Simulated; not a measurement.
# CuPt: convergence with scf exx energy threshold

Input of the first run (scf exx energy threshold 0.01); the others differ in this setting and in those tied to it:

The input input.yaml:

```yaml
crystal:
  lattice:
    - [1.3622969706, 0.7865225227, 4.24445499]
    - [-1.3622969706, 0.7865225227, 4.24445499]
    - [0.0, -1.5730450454, 4.24445499]
  atoms:
    - { symbol: Pt, position: [0.5, 0.5, 0.5] }
    - { symbol: Cu, position: [0.0, 0.0, 0.0] }
hamiltonian:
  xc: hse06
  pseudopotentials: { kind: paw }
kpoints:
  mp_grid: { grid: [6, 6, 6] }
scf:
  occupations: { method: fermi_dirac, width: 0.05 }
  exx: { energy_threshold: 0.01 }
output:
  forces: true
  stress: true
  eigenvalues: true
```

Potentials or basis: built-in PAW.

Run with:

```console
$ dft run input.yaml --threads 2 --pin off --max-ram 5632MiB --backend cpu --events-out ev --progress --plain --runs-dir out
```

The cell comes from a database or a generator and needn't be the stable form of this composition.

Hardware: 2 threads of Arm Neoverse V2 (shared host).

```csv
scf exx energy threshold,"energy less the tightest run, at zero smearing (meV/atom)",SCF cycles,CPU time (s),peak memory (GiB)
0.01,0.00,21,40,1.2
0.001,0.00,21,41,1.2
0.0001,0.00,21,41,1.2
1e-05,0.00,23,40,1.2
1e-06,0.00,26,45,1.2
1e-07,0.00,27,46,1.2
```

Against the tightest run, the energy stays within 1 meV/atom from 0.01 on. The tightest run that finished is the yardstick and may itself not be fully converged.

Caveat, for the tightest run too: the k mesh is coarse (spacing up to 0.45 Å⁻¹), so the values aren't converged, least of all with exact exchange. Spin-orbit coupling is left out, which matters for the levels of Pt.
